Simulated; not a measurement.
# Cu2O3: bonding charge in real space, part 2 of 3

For Cu2O3 at its listed geometry, this session asks how the density differs from that of free atoms, which states sit where, how expansion changes the bonding charge, where a hole goes and how the density follows a moved atom.

DFT r2SCAN, scalar-relativistic, plane waves, PAW. The steps go on from the part before.

### Step 5. The cell at 106 % of its volume

Fractional coordinates and the k mesh are kept.

input.yaml reads:

```yaml
crystal:
  lattice:
    - [-3.4722134827, 0.0, 0.0]
    - [-1.7297105271, 0.0, 4.8965507871]
    - [-1.7361067413, 6.0887578911, 0.0]
  atoms:
    - { symbol: Cu, position: [0.32255225, 0.2671695, 0.34386378] }
    - { symbol: Cu, position: [0.66641603, 0.7671695, 0.65613622] }
    - { symbol: Cu, position: [0.84043529, 0.23276091, 0.84415642] }
    - { symbol: Cu, position: [0.68459171, 0.73276091, 0.15584358] }
    - { symbol: O, position: [0.83357019, 0.00010614, 0.24949319] }
    - { symbol: O, position: [0.77284368, 0.53709697, 0.4132061] }
    - { symbol: O, position: [0.18604978, 0.03709697, 0.5867939] }
    - { symbol: O, position: [0.08306338, 0.50010614, 0.75050681] }
    - { symbol: O, position: [0.55986281, 0.96275922, 0.9132763] }
    - { symbol: O, position: [0.47313911, 0.46275922, 0.0867237] }
basis:
  ecutwfc: 500
  fft_grid_basis: typed
kpoints:
  mp_grid: { grid: [8, 6, 8] }
hamiltonian:
  xc: r2scan
scf:
  occupations: { method: gaussian, width: 0.05 }
output:
  forces: true
  stress: true
  eigenvalues: true
  bader: true
  write_density: true
  volumetric_format: npy
  elf: true
```

On the command line:

```sh
$ dft run input.yaml --threads 2 --pin off --max-ram 4096MiB --backend cpu --events-out ev --progress --plain --runs-dir out
```

The log of the run:

```text
Warning: RAYON_NUM_THREADS=2 ignored (pool sized by the plan → 2); use --threads N
Engine: dft, aarch64-unknown-linux-gnu
Pseudopotentials: kind: paw
Pseudopotential: Cu, paw, valence charge 19, recommended cutoff 500 eV (meta_gga), Cu.paw
Pseudopotential: O, paw, valence charge 6, recommended cutoff 500 eV (meta_gga), O.paw
Functional definition: r2SCAN
  parameter k0 = 0.174
  parameter k1 = 0.065
  parameter a1 = 4.9479
  exchange = r2scan_x(k0 = k0, k1 = k1, a1 = a1)
  correlation = r2scan_c
Crystal: 10 atoms, lattice volume = 103.520 Å³
Basis set: ecut = 500 eV, 2641 PW (Γ), exchange–correlation on 108×160×192 points (64 copies of the dense FFT grid, shifted against one another)
Bands: 68, of which v1, the nominal top of the filled ones, is band 56 counted from 1 (55 counted from 0)
Symmetry: 2 space group operations
Space group: Cc (ITA 9), of the structure as read, at distance tolerance 4.7e-5 Å
k-points: 114 of 384 (time reversal used)
Non-local potential: Cu, projectors of the file, l = 0: 3, l = 1: 2, l = 2: 3, l = 3: 1
Non-local potential: O, projectors of the file, l = 0: 2, l = 1: 2, l = 2: 1
PAW form: soft (Blöchl's): semilocal exchange-correlation on the pseudo side does not see the compensation charge
PAW frozen core: Cu, regenerated for the run's functional (the file was generated under x = pbe(κ = 0.804, μ = 0.2195149727645171), c = pbe(β = 0.06672455060314922))
PAW frozen core: O, regenerated for the run's functional (the file was generated under x = pbe(κ = 0.804, μ = 0.2195149727645171), c = pbe(β = 0.06672455060314922))
PAW one-centre angular grid: Cu, 590 points (default); XC on 160 Gauss nodes
PAW one-centre angular grid: O, 302 points (default); XC on 160 Gauss nodes
Initial density: superposition of atomic densities (neutral atoms: chi_scale 0, normalization atom), corrected by the library's trained network
Initial wavefunctions: pseudopotential atomic-orbital guess
Functional: x = r2scan, c = r2scan; τ floored in thin density (d = 2e-4 eV/Å³)
SCF iter   1: F=—  HF=-29926.105235 eV  |F-HF|=—  |Δ(HF+E_count)|=         —  Δρ=1.88e-2  dr2=1.93e-1  dr2_τ=3.07e-1  ethr=1.77e-3  ⟨swp⟩=5.7  Hψ=28076  notcnv=0  defer=30
preconditioner: auto → Resta (q_TF=auto, 2.764 Å⁻¹)  ε∞=7.8  [insulator: Δε(μ)=0.404 eV  Ē_g=12.481 eV  σ=0.050 eV  W_gap=1.00  n_scr=40 (ndim 8)  ℏωp=32.6 eV  f_vac=0.054  D(μ)=0.00/eV (n_scr^D=0)  ε∞_Penn≈7.8]
SCF iter   2: F=—  HF=-29926.160738 eV  |F-HF|=—  |Δ(HF+E_count)|=   5.55e-2  Δρ=1.15e-2  dr2=4.74e-2  dr2_τ=6.31e-3  ethr=1.73e-4  ⟨swp⟩=2.0  Hψ=13949  notcnv=0  defer=893
SCF iter   3: F=—  HF=-29926.167529 eV  |F-HF|=—  |Δ(HF+E_count)|=   6.79e-3  Δρ=7.90e-3  dr2=5.34e-2  dr2_τ=2.45e-3  ethr=4.23e-5  ⟨swp⟩=2.0  Hψ=11232  notcnv=0  defer=893
SCF iter   4: F=—  HF=-29926.160017 eV  |F-HF|=—  |Δ(HF+E_count)|=   7.51e-3  Δρ=4.29e-3  dr2=1.05e-2  dr2_τ=2.19e-4  ethr=4.23e-5  ⟨swp⟩=2.0  Hψ=11174  notcnv=0  defer=893
SCF iter   5: F=—  HF=-29926.158664 eV  |F-HF|=—  |Δ(HF+E_count)|=   1.35e-3  Δρ=1.12e-3  dr2=9.23e-4  dr2_τ=9.63e-5  ethr=9.36e-6  ⟨swp⟩=2.3  Hψ=10397  notcnv=0  defer=893
SCF iter   6: F=—  HF=-29926.158674 eV  |F-HF|=—  |Δ(HF+E_count)|=   1.06e-5  Δρ=5.68e-4  dr2=2.54e-4  dr2_τ=2.27e-5  ethr=8.24e-7  ⟨swp⟩=2.7  Hψ=10857  notcnv=0  defer=893
SCF iter   7: F=—  HF=-29926.158725 eV  |F-HF|=—  |Δ(HF+E_count)|=   5.09e-5  Δρ=6.15e-4  dr2=2.98e-4  dr2_τ=4.28e-6  ethr=2.27e-7  ⟨swp⟩=2.0  Hψ=10045  notcnv=0  defer=893
SCF iter   8: F=—  HF=-29926.158704 eV  |F-HF|=—  |Δ(HF+E_count)|=   2.15e-5  Δρ=1.43e-4  dr2=1.70e-5  dr2_τ=8.47e-7  ethr=2.27e-7  ⟨swp⟩=2.9  Hψ=11083  notcnv=0  defer=893
SCF iter   9: F=—  HF=-29926.158704 eV  |F-HF|=—  |Δ(HF+E_count)|=   2.80e-7  Δρ=3.42e-5  dr2=1.04e-6  dr2_τ=8.06e-8  ethr=1.52e-8  ⟨swp⟩=3.0  Hψ=11356  notcnv=0  defer=893
SCF iter  10: F=—  HF=-29926.158704 eV  |F-HF|=—  |Δ(HF+E_count)|=   3.40e-7  Δρ=3.17e-5  dr2=7.01e-7  dr2_τ=1.02e-8  ethr=9.31e-10  ⟨swp⟩=2.0  Hψ=11421  notcnv=0  defer=893
SCF iter  11: F=—  HF=-29926.158704 eV  |F-HF|=—  |Δ(HF+E_count)|=   2.01e-8  Δρ=1.06e-5  dr2=1.10e-7  dr2_τ=5.79e-9  ethr=6.26e-10  ⟨swp⟩=3.0  Hψ=11310  notcnv=0  defer=893
SCF iter  12: F=-29926.158704 eV  HF=-29926.158704 eV  |F-HF|=7.63e-8  |Δ(HF+E_count)|=   1.36e-9  Δρ=1.03e-5  dr2=8.87e-8  dr2_τ=6.26e-9  ethr=8.93e-11  ⟨swp⟩=8.8  Hψ=30804  notcnv=0
SCF 1 converged in 12 iterations: F = -29926.158704 eV  dr2 = 8.87e-8
SCF converged after 12 iterations
Free energy (F): -29926.158704 eV
Harris-Foulkes:  -29926.158704 eV  (|F-HF|=7.63e-8)
Internal energy: -29926.158704 eV  (E = F + TS)
E sigma→0 (E₀):  -29926.158704 eV
Entropy (-TS):   -0.000000 eV (-0.000 meV/atom)
Fermi energy:    8.736147 eV
--- Per-component energies (eV) ---
  E_band       = -2139.636642
  E_kinetic    = 2222.287682
  E_local      = -21422.273465  (includes V_loc(G=0)·N_el)
  E_nonlocal   = 1823.945694
  E_hartree    = 9188.294554
  E_xc         = -768.787569
  E_vxc        = -1121.531269  (∫ρ·V_xc dr)
  E_paw        = -7622.851265  (= ΣΔE_a)
  E_vpaw       = -2093.750915  (= ΣTr[D̂ρ^β])
  E_aug_tail   = 0.006527  (compensation charges beyond the density's cutoff)
  E_vtau       = 75.062244  (kinetic-family band-sum trace: ∫τ·v_τ [+ j·A + Jᵃ·Aᵃ] dr)
  E_ewald      = -13345.384784
  E_core_change = -1.396077  (= ΣΔE_core)
  E_smearing   = -0.000000  (= −TS)
  E_closure    = 0.000000  (closes the sum)
  Σ components = -29926.158704   (vs F -29926.158704, Δ=0.00e0)
--- Forces (eV/Å), atoms counted from 1 ---
  atom   1  Cu    -0.11283913    -0.09176268    -0.16727953
  atom   2  Cu    -0.11283913     0.09176268    -0.16727953
  atom   3  Cu    -0.07351452    -0.09350032     0.13250399
  atom   4  Cu    -0.07351452     0.09350032     0.13250399
  atom   5  O      0.74128143     0.02135469     0.02843141
  atom   6  O     -0.27703049    -0.10100070     0.17941407
  atom   7  O     -0.27703049     0.10100070     0.17941407
  atom   8  O      0.74128143    -0.02135469     0.02843141
  atom   9  O     -0.27792721    -0.09954045    -0.17308929
  atom  10  O     -0.27792721     0.09954045    -0.17308929
  max |Σ_I F_I| component: 5.98e-5 eV/Å
--- Stress (GPa, compression-positive) ---
       -8.189611      -0.000000      -0.130195
       -0.000000     -11.088945       0.000000
       -0.130197       0.000000     -12.155435
  P = ⅓ Tr σ = -10.4780 GPa (-104.780 kbar)
--- Band table (eV; the first three rows and the last of 114) ---
  k-point 0: bands = ["-108.1596", "-108.1595", "-108.1550", "-108.1549", "-64.2929", "-64.2910", "-64.2833", "-64.2826", "-64.2115", "-64.2099", "-64.2073", "-64.2055", "-63.3260", "-63.3258", "-63.3214", "-63.3211", "-11.3049", "-10.1480", "-9.9363", "-9.6866", "-9.5782", "-9.0815", "1.8770", "2.4278", "2.9058", "3.5340", "3.5707", "3.6589", "3.6697", "3.7489", "3.9022", "4.6326", "4.6833", "4.7375", "5.3423", "5.4258", "5.4353", "5.4681", "5.8292", "6.0339", "6.0411", "6.2009", "6.2213", "6.4605", "6.5579", "6.7415", "6.8551", "7.0122", "7.0699", "7.2033", "7.4811", "7.6787", "7.7633", "8.2200", "8.3056", "8.4456", "9.3549", "9.9974", "10.0914", "10.3825", "13.8893", "17.4262", "17.5279", "18.3977", "18.5762", "19.9367", "20.3364", "20.3957"]
  k-point 1: bands = ["-108.1596", "-108.1595", "-108.1550", "-108.1549", "-64.2928", "-64.2911", "-64.2834", "-64.2826", "-64.2114", "-64.2099", "-64.2073", "-64.2056", "-63.3260", "-63.3258", "-63.3213", "-63.3211", "-11.2764", "-10.2505", "-9.9131", "-9.6963", "-9.5142", "-9.0845", "1.9154", "2.4499", "2.9157", "3.3578", "3.4646", "3.6362", "3.7371", "3.9326", "3.9387", "4.5064", "4.6243", "4.8507", "5.3777", "5.3962", "5.4347", "5.4638", "5.7824", "6.0313", "6.0553", "6.1451", "6.2638", "6.4402", "6.6259", "6.7806", "6.8499", "6.9930", "7.0588", "7.2468", "7.5152", "7.6763", "7.7844", "8.1991", "8.3037", "8.4127", "9.3581", "9.9824", "10.0903", "10.3111", "14.0304", "17.3200", "17.4797", "18.2372", "18.6330", "20.0361", "20.2190", "20.6813"]
  k-point 2: bands = ["-108.1596", "-108.1595", "-108.1550", "-108.1549", "-64.2927", "-64.2912", "-64.2834", "-64.2825", "-64.2111", "-64.2098", "-64.2074", "-64.2059", "-63.3260", "-63.3258", "-63.3213", "-63.3211", "-11.1925", "-10.4525", "-9.8806", "-9.7229", "-9.3885", "-9.0968", "2.0271", "2.5227", "2.8794", "3.1874", "3.3267", "3.5024", "3.7700", "4.0259", "4.2639", "4.3257", "4.5936", "4.9237", "5.3383", "5.4028", "5.4164", "5.4643", "5.7046", "5.9069", "6.0721", "6.0857", "6.4039", "6.4551", "6.7081", "6.7503", "6.9497", "6.9576", "7.0511", "7.3406", "7.5919", "7.6738", "7.8353", "8.1296", "8.3004", "8.3583", "9.3766", "9.9259", "10.0778", "10.1451", "14.4232", "16.9247", "17.4278", "17.9214", "18.8565", "20.1339", "20.1973", "20.6330"]
  k-point 113: bands = ["-108.1595", "-108.1595", "-108.1550", "-108.1549", "-64.2924", "-64.2920", "-64.2837", "-64.2828", "-64.2102", "-64.2101", "-64.2069", "-64.2068", "-63.3265", "-63.3265", "-63.3216", "-63.3213", "-10.4704", "-10.1805", "-10.0538", "-9.8653", "-9.4024", "-9.3586", "2.3571", "2.4949", "2.7817", "3.0231", "3.2317", "3.2965", "3.5720", "3.8009", "3.9916", "4.3755", "4.5299", "4.5912", "4.8238", "5.2722", "5.5668", "5.6388", "5.8454", "5.9857", "5.9986", "6.1056", "6.3374", "6.4375", "6.4588", "6.5557", "6.6309", "6.8746", "7.0597", "7.1522", "7.2358", "7.4654", "7.7674", "7.9047", "8.3960", "8.4437", "9.4053", "9.5944", "9.9649", "10.2649", "17.8860", "18.2375", "18.2550", "18.5973", "18.7710", "19.2136", "19.9467", "20.3321"]
--- Bader charges: 10 sites ---
  site symbol  charge [e]  shift [e]
     0     Cu      1.3269     0.0088
     1     Cu      1.3269     0.0088
     2     Cu      1.3275     0.0088
     3     Cu      1.3274     0.0088
     4      O     -0.8477     0.0055
     5      O     -0.9036     0.0060
     6      O     -0.9036     0.0060
     7      O     -0.8477     0.0055
     8      O     -0.9030     0.0061
     9      O     -0.9030     0.0061
  estimated error of the sums over rays = 3.8e-4 e
```

Run time: 2.5 min. Hardware: 2 threads of Arm Neoverse V2, shared host; peak memory 1 GiB.

Deformation density at this volume.

Deformation density in a lattice plane of the grid's cell (edges 5.19 and 6.33 Å, at 0.834 of the third edge), which holds Cu and O.

Ten even steps from ' ' (-0.94 e/Å³) to '@' (0.58 e/Å³):
```
****++++**++++++************************
****++====--==++++**********************
**++==::    ::==++**********************
****++++--======************************
****++++++****++**************++++******
********++++++++**********++==++++++++**
************++++********++====++****++**
************************++++++******++**
**************************++++++**++++**
************************##****++++++****
********************++**####************
********************++**##**************
##******************++**##**********####
@@**********************##**********##@@
**************************++++++******++
%%@@##**************++++++++++++++**##**
######**************++++****##++++****##
**********************++++**##**++++****
**********************++++****++++++****
****++++++++************++++++++********
```
Columns run along the first of these edges and rows up along the second, over one cell in 20 and 20 even steps from the bottom left corner. Atoms in the plane (fractional): Cu at (0.23, 0.84), O at (0.00, 0.25).

*Where does charge go when the atoms form this crystal?*

Cu–O (1.83 Å): Δρ is +0.08 e/Å³ at the midpoint.
Cu–O (1.88 Å): Δρ is +0.07 e/Å³ at the midpoint.
Outside the cores the largest gain is 0.28 e/Å³, at the edge of the O core regions, and the largest loss 0.08 e/Å³, at the edge of the Cu core regions.
In all about 0.27 e an atom is rearranged against the free atoms.
Bader charges: Cu +1.33 and O −0.89 e.

(Part 2 of 3 ends here.)
